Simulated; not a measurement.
# SbPbBrO2: one candidate structure

Where does SbPbBrO2 go from the start given, structure listed in a database for this formula (Cmcm, No. 63)?

Program: an electronic-structure code. Level of theory: DFT PBE, scalar-relativistic, plane waves, PAW. These are calculated values, not measurements.

**1. The starting structure**

Symmetry: Cmcm, No. 63, orthorhombic system. The conventional cell has a = 5.757 Å, b = 12.923 Å, c = 5.570 Å, α = 90.00°, β = 90.00°, γ = 90.00°. Sb (site symmetry m2m) is surrounded by 4 O at 2.14 Å. Around Pb (site symmetry m2m) lie 4 O at 2.56 Å and 4 Br at 3.27 to 3.42 Å. Around Br (site symmetry m2m) lie 4 Pb at 3.27 to 3.42 Å and 4 Sb at 3.62 to 3.63 Å. Around O (site symmetry 2) lie 2 Sb at 2.14 Å and 2 Pb at 2.56 Å.

Structure file:

```xyz
10
Lattice="2.8786 -6.4614 0.0000 2.8786 6.4614 0.0000 0.0000 0.0000 5.5699" Properties=species:S:1:pos:R:3 pbc="T T T"
Sb    2.8786   -5.4873    4.1774
Sb    2.8786    5.4873    1.3925
Pb    2.8786   -1.4510    4.1774
Pb    2.8786    1.4510    1.3925
Br    2.8786    3.1647    4.1774
Br    2.8786   -3.1647    1.3925
O     1.2952    0.0000    2.7849
O     4.4620    0.0000    2.7849
O     4.4620    0.0000    0.0000
O     1.2952    0.0000    0.0000
```

**2. Quick check of gap, pressure and forces**

input.yaml reads:

```yaml
crystal:
  lattice:
    - [2.878616, -6.461406, 0.0]
    - [2.878616, 6.461406, 0.0]
    - [0.0, 0.0, 5.569879]
  atoms:
    - { symbol: Sb, position: [0.924622, 0.075378, 0.75] }
    - { symbol: Sb, position: [0.075378, 0.924622, 0.25] }
    - { symbol: Pb, position: [0.61228, 0.38772, 0.75] }
    - { symbol: Pb, position: [0.38772, 0.61228, 0.25] }
    - { symbol: Br, position: [0.255106, 0.744894, 0.75] }
    - { symbol: Br, position: [0.744894, 0.255106, 0.25] }
    - { symbol: O, position: [0.224975, 0.224975, 0.5] }
    - { symbol: O, position: [0.775025, 0.775025, 0.5] }
    - { symbol: O, position: [0.775025, 0.775025, 0.0] }
    - { symbol: O, position: [0.224975, 0.224975, 0.0] }
basis:
  ecutwfc: 420
kpoints:
  mp_grid: { grid: [4, 4, 4] }
hamiltonian:
  xc: pbe
scf:
  occupations: { method: gaussian, width: 0.1 }
  lower_state_search: "off"
output:
  forces: true
  stress: true
  eigenvalues: true
```

Started as:

```
dft run input.yaml --threads 1 --pin off --max-ram 2560MiB --backend cpu --events-out ev --progress --plain --runs-dir out
```

What it wrote:

```text
Warning: RAYON_NUM_THREADS=1 ignored (pool sized by the plan → 1); use --threads N
Engine: dft, x86_64-unknown-linux-gnu
Pseudopotentials: kind: paw
Pseudopotential: Sb, paw, valence charge 15, recommended cutoff 420 eV (normal), Sb.paw
Pseudopotential: Pb, paw, valence charge 14, recommended cutoff 420 eV (normal), Pb.paw
Pseudopotential: Br, paw, valence charge 7, recommended cutoff 420 eV (normal), Br.paw
Pseudopotential: O, paw, valence charge 6, recommended cutoff 420 eV (normal), O.paw
Functional definition: PBE
  parameter kappa = 0.804
  parameter beta = 0.06672455060314922
  exchange = pbe_x(kappa = kappa, mu = beta*pi^2/3)
  correlation = pbe_c(beta = beta)
Crystal: 10 atoms, lattice volume = 207.198 Å³
Basis set: ecut = 420 eV, 4055 PW (Γ), exchange–correlation on 96×96×80 points (8 copies of the dense FFT grid, shifted against one another)
Bands: 58, of which v1, the nominal top of the filled ones, is band 48 counted from 1 (47 counted from 0)
Symmetry: 8 space group operations
Space group: Cmcm (ITA 63), of the structure as read, at distance tolerance 5.9e-5 Å
k-points: 21 of 64
Non-local potential: Sb, projectors of the file, l = 0: 2, l = 1: 2, l = 2: 2, l = 3: 2
Non-local potential: Pb, projectors of the file, l = 0: 2, l = 1: 2, l = 2: 2, l = 3: 2
Non-local potential: Br, projectors of the file, l = 0: 2, l = 1: 2, l = 2: 2
Non-local potential: O, projectors of the file, l = 0: 2, l = 1: 2, l = 2: 1
PAW form: soft (Blöchl's): semilocal exchange-correlation on the pseudo side does not see the compensation charge
PAW one-centre angular grid: Sb, 590 points (default); XC on 64 Gauss nodes
PAW one-centre angular grid: Pb, 590 points (default); XC on 64 Gauss nodes
PAW one-centre angular grid: Br, 110 points (default); XC on 64 Gauss nodes
PAW one-centre angular grid: O, 110 points (default); XC on 64 Gauss nodes
Initial density: superposition of atomic densities (neutral atoms: chi_scale 0, normalization atom), corrected by the library's trained network
Initial wavefunctions: pseudopotential atomic-orbital guess
Functional: x = pbe(κ = 0.804, μ = 0.2195149727645171), c = pbe(β = 0.06672455060314922)
SCF iter   1: F=—  HF=-44620.136531 eV  |F-HF|=—  |Δ(HF+E_count)|=         —  Δρ=1.15e-3  dr2=1.93e-3  ethr=1.77e-3  ⟨swp⟩=7.8  Hψ=5319  notcnv=0
preconditioner: auto → Resta (q_TF=auto, 2.400 Å⁻¹)  ε∞=3.9  [insulator: Δε(μ)=1.923 eV  Ē_g=13.253 eV  σ=0.100 eV  W_gap=1.00  n_scr=46 (ndim 8)  ℏωp=22.5 eV  f_vac=0.006  D(μ)=0.00/eV (n_scr^D=0)  ε∞_Penn≈3.9]
SCF iter   2: F=—  HF=-44620.137109 eV  |F-HF|=—  |Δ(HF+E_count)|=   5.78e-4  Δρ=6.01e-4  dr2=4.93e-4  ethr=2.01e-6  ⟨swp⟩=3.0  Hψ=2716  notcnv=0
SCF iter   3: F=—  HF=-44620.137566 eV  |F-HF|=—  |Δ(HF+E_count)|=   4.57e-4  Δρ=2.84e-4  dr2=1.25e-4  ethr=5.14e-7  ⟨swp⟩=2.1  Hψ=1653  notcnv=0
automatic band count: iteration 3 solves 57 bands in place of 58: the levels show a gap, and the empty bands left out lie too high to hold charge; the band table lists the bands solved (type scf.n_extra_bands for more)
SCF iter   4: F=—  HF=-44620.137723 eV  |F-HF|=—  |Δ(HF+E_count)|=   1.57e-4  Δρ=4.20e-5  dr2=4.16e-6  ethr=1.30e-7  ⟨swp⟩=2.0  Hψ=1588  notcnv=0
SCF iter   5: F=—  HF=-44620.137604 eV  |F-HF|=—  |Δ(HF+E_count)|=   1.19e-4  Δρ=1.47e-5  dr2=3.56e-7  ethr=4.34e-9  ⟨swp⟩=2.4  Hψ=2028  notcnv=0
SCF iter   6: F=-44620.137604 eV  HF=-44620.137604 eV  |F-HF|=2.75e-9  |Δ(HF+E_count)|=   1.33e-7  Δρ=3.46e-6  dr2=2.66e-8  ethr=1.04e-10  ⟨swp⟩=10.5  Hψ=5999  notcnv=0
SCF 1 converged in 6 iterations: F = -44620.137604 eV  dr2 = 2.66e-8
SCF converged after 6 iterations
Free energy (F): -44620.137604 eV
Harris-Foulkes:  -44620.137604 eV  (|F-HF|=2.75e-9)
Internal energy: -44620.137604 eV  (E = F + TS)
E sigma→0 (E₀):  -44620.137604 eV
Fermi energy:    8.100953 eV
--- Per-component energies (eV) ---
  E_band       = -537.852529
  E_kinetic    = 1950.870916
  E_local      = -8513.236725  (includes V_loc(G=0)·N_el)
  E_nonlocal   = 1759.169845
  E_hartree    = 3559.677388
  E_xc         = -1543.492300
  E_vxc        = -1041.583822  (∫ρ·V_xc dr)
  E_paw        = -35080.567881  (= ΣΔE_a)
  E_vpaw       = -1812.440896  (= ΣTr[D̂ρ^β])
  E_aug_tail   = 0.009613  (compensation charges beyond the density's cutoff)
  E_ewald      = -6752.568462
  E_smearing   = -0.000000  (= −TS)
  E_closure    = 0.000000  (closes the sum)
  Σ components = -44620.137604   (vs F -44620.137604, Δ=0.00e0)
--- Forces (eV/Å), atoms counted from 1 ---
  atom   1  Sb    -0.00000000     0.00760253    -0.00000000
  atom   2  Sb     0.00000000    -0.00760253     0.00000000
  atom   3  Pb     0.00000000     0.07155492     0.00000000
  atom   4  Pb    -0.00000000    -0.07155492    -0.00000000
  atom   5  Br    -0.00000000    -0.03145941    -0.00000000
  atom   6  Br     0.00000000     0.03145941     0.00000000
  atom   7  O      0.05879675     0.00000000    -0.00000000
  atom   8  O     -0.05879675     0.00000000     0.00000000
  atom   9  O     -0.05879675     0.00000000    -0.00000000
  atom  10  O      0.05879675     0.00000000     0.00000000
  max |Σ_I F_I| component: 6.94e-18 eV/Å
--- Stress (GPa, compression-positive) ---
        0.129445       0.000000      -0.000000
        0.000000       0.410249       0.000000
       -0.000000       0.000000       0.023794
  P = ⅓ Tr σ = 0.1878 GPa (1.878 kbar)
--- Band table (eV; the first three rows and the last of 21) ---
  k-point 0: bands = ["-21.3908", "-21.3428", "-21.3366", "-21.3315", "-21.3190", "-21.3132", "-21.2901", "-21.2684", "-21.2566", "-21.2558", "-11.5832", "-10.4117", "-10.3799", "-9.6892", "-8.6631", "-8.6405", "-8.6356", "-8.6316", "-8.6266", "-8.6263", "-8.6073", "-8.5347", "-8.4271", "-8.3049", "-6.5732", "-6.1979", "-2.0657", "-0.9932", "-0.3054", "1.5858", "1.8706", "2.5273", "3.1142", "3.4062", "4.0244", "4.4176", "5.0043", "5.0613", "5.2047", "5.2494", "5.2904", "5.5250", "5.7008", "5.7899", "5.9386", "5.9434", "6.0046", "7.1394", "9.0625", "9.5009", "11.3266", "11.3458", "11.8175", "12.0686", "12.2572", "12.7644", "13.2180"]
  k-point 1: bands = ["-21.3850", "-21.3480", "-21.3414", "-21.3369", "-21.3071", "-21.3067", "-21.2916", "-21.2709", "-21.2653", "-21.2524", "-11.4334", "-10.6078", "-10.2858", "-9.7980", "-8.6578", "-8.6450", "-8.6408", "-8.6355", "-8.6293", "-8.6265", "-8.6008", "-8.5550", "-8.4146", "-8.3301", "-6.5063", "-6.2396", "-1.6638", "-0.9228", "-0.2141", "1.0380", "2.2631", "2.2659", "2.6317", "3.5028", "3.6463", "4.3781", "4.7047", "5.2692", "5.3530", "5.4739", "5.5027", "5.5031", "5.6912", "5.8590", "5.8748", "5.8801", "6.0547", "7.0870", "9.9853", "10.1129", "10.3847", "11.4330", "11.5976", "12.2586", "12.4535", "12.5896", "12.6189"]
  k-point 2: bands = ["-21.3692", "-21.3692", "-21.3385", "-21.3385", "-21.2967", "-21.2967", "-21.2905", "-21.2905", "-21.2579", "-21.2579", "-11.0440", "-11.0440", "-10.0493", "-10.0493", "-8.6561", "-8.6561", "-8.6402", "-8.6402", "-8.6286", "-8.6286", "-8.5813", "-8.5813", "-8.3785", "-8.3785", "-6.3604", "-6.3604", "-0.9897", "-0.9897", "0.1483", "0.1483", "2.1427", "2.1427", "3.2625", "3.2625", "3.7124", "3.7124", "4.3318", "4.3318", "5.6026", "5.6026", "5.6555", "5.6555", "5.6779", "5.6779", "6.4564", "6.4564", "6.6461", "6.6461", "9.9889", "9.9889", "11.3156", "11.3156", "11.7317", "11.7317", "12.4718", "12.4718", "12.9041"]
  k-point 20: bands = ["-21.3692", "-21.3692", "-21.3385", "-21.3385", "-21.2967", "-21.2967", "-21.2905", "-21.2905", "-21.2579", "-21.2579", "-11.0421", "-11.0421", "-10.0485", "-10.0485", "-8.6464", "-8.6464", "-8.6375", "-8.6375", "-8.6312", "-8.6312", "-8.5902", "-8.5902", "-8.3771", "-8.3771", "-6.3769", "-6.3769", "-1.1009", "-1.1009", "0.2637", "0.2637", "2.2878", "2.2878", "3.2836", "3.2836", "4.4713", "4.4713", "4.4827", "4.4827", "4.8199", "4.8199", "5.3510", "5.3510", "5.6671", "5.6671", "5.6792", "5.6792", "6.8923", "6.8923", "11.2409", "11.2409", "11.5762", "11.5762", "11.9058", "11.9058", "12.3516", "12.3516", "12.3917"]
```

Wall time 4.3 s (1 thread of AMD EPYC 9R45 (Zen 5), shared host); peak memory 0.62 GiB.

The probe gives pressure 0.2 GPa, largest force 0.07 eV/Å, gap on this mesh 1.92 eV. By this gap the next run takes a mesh of 6×6×6 and a smearing of 0.02 eV.

[end of part 1 of 3]
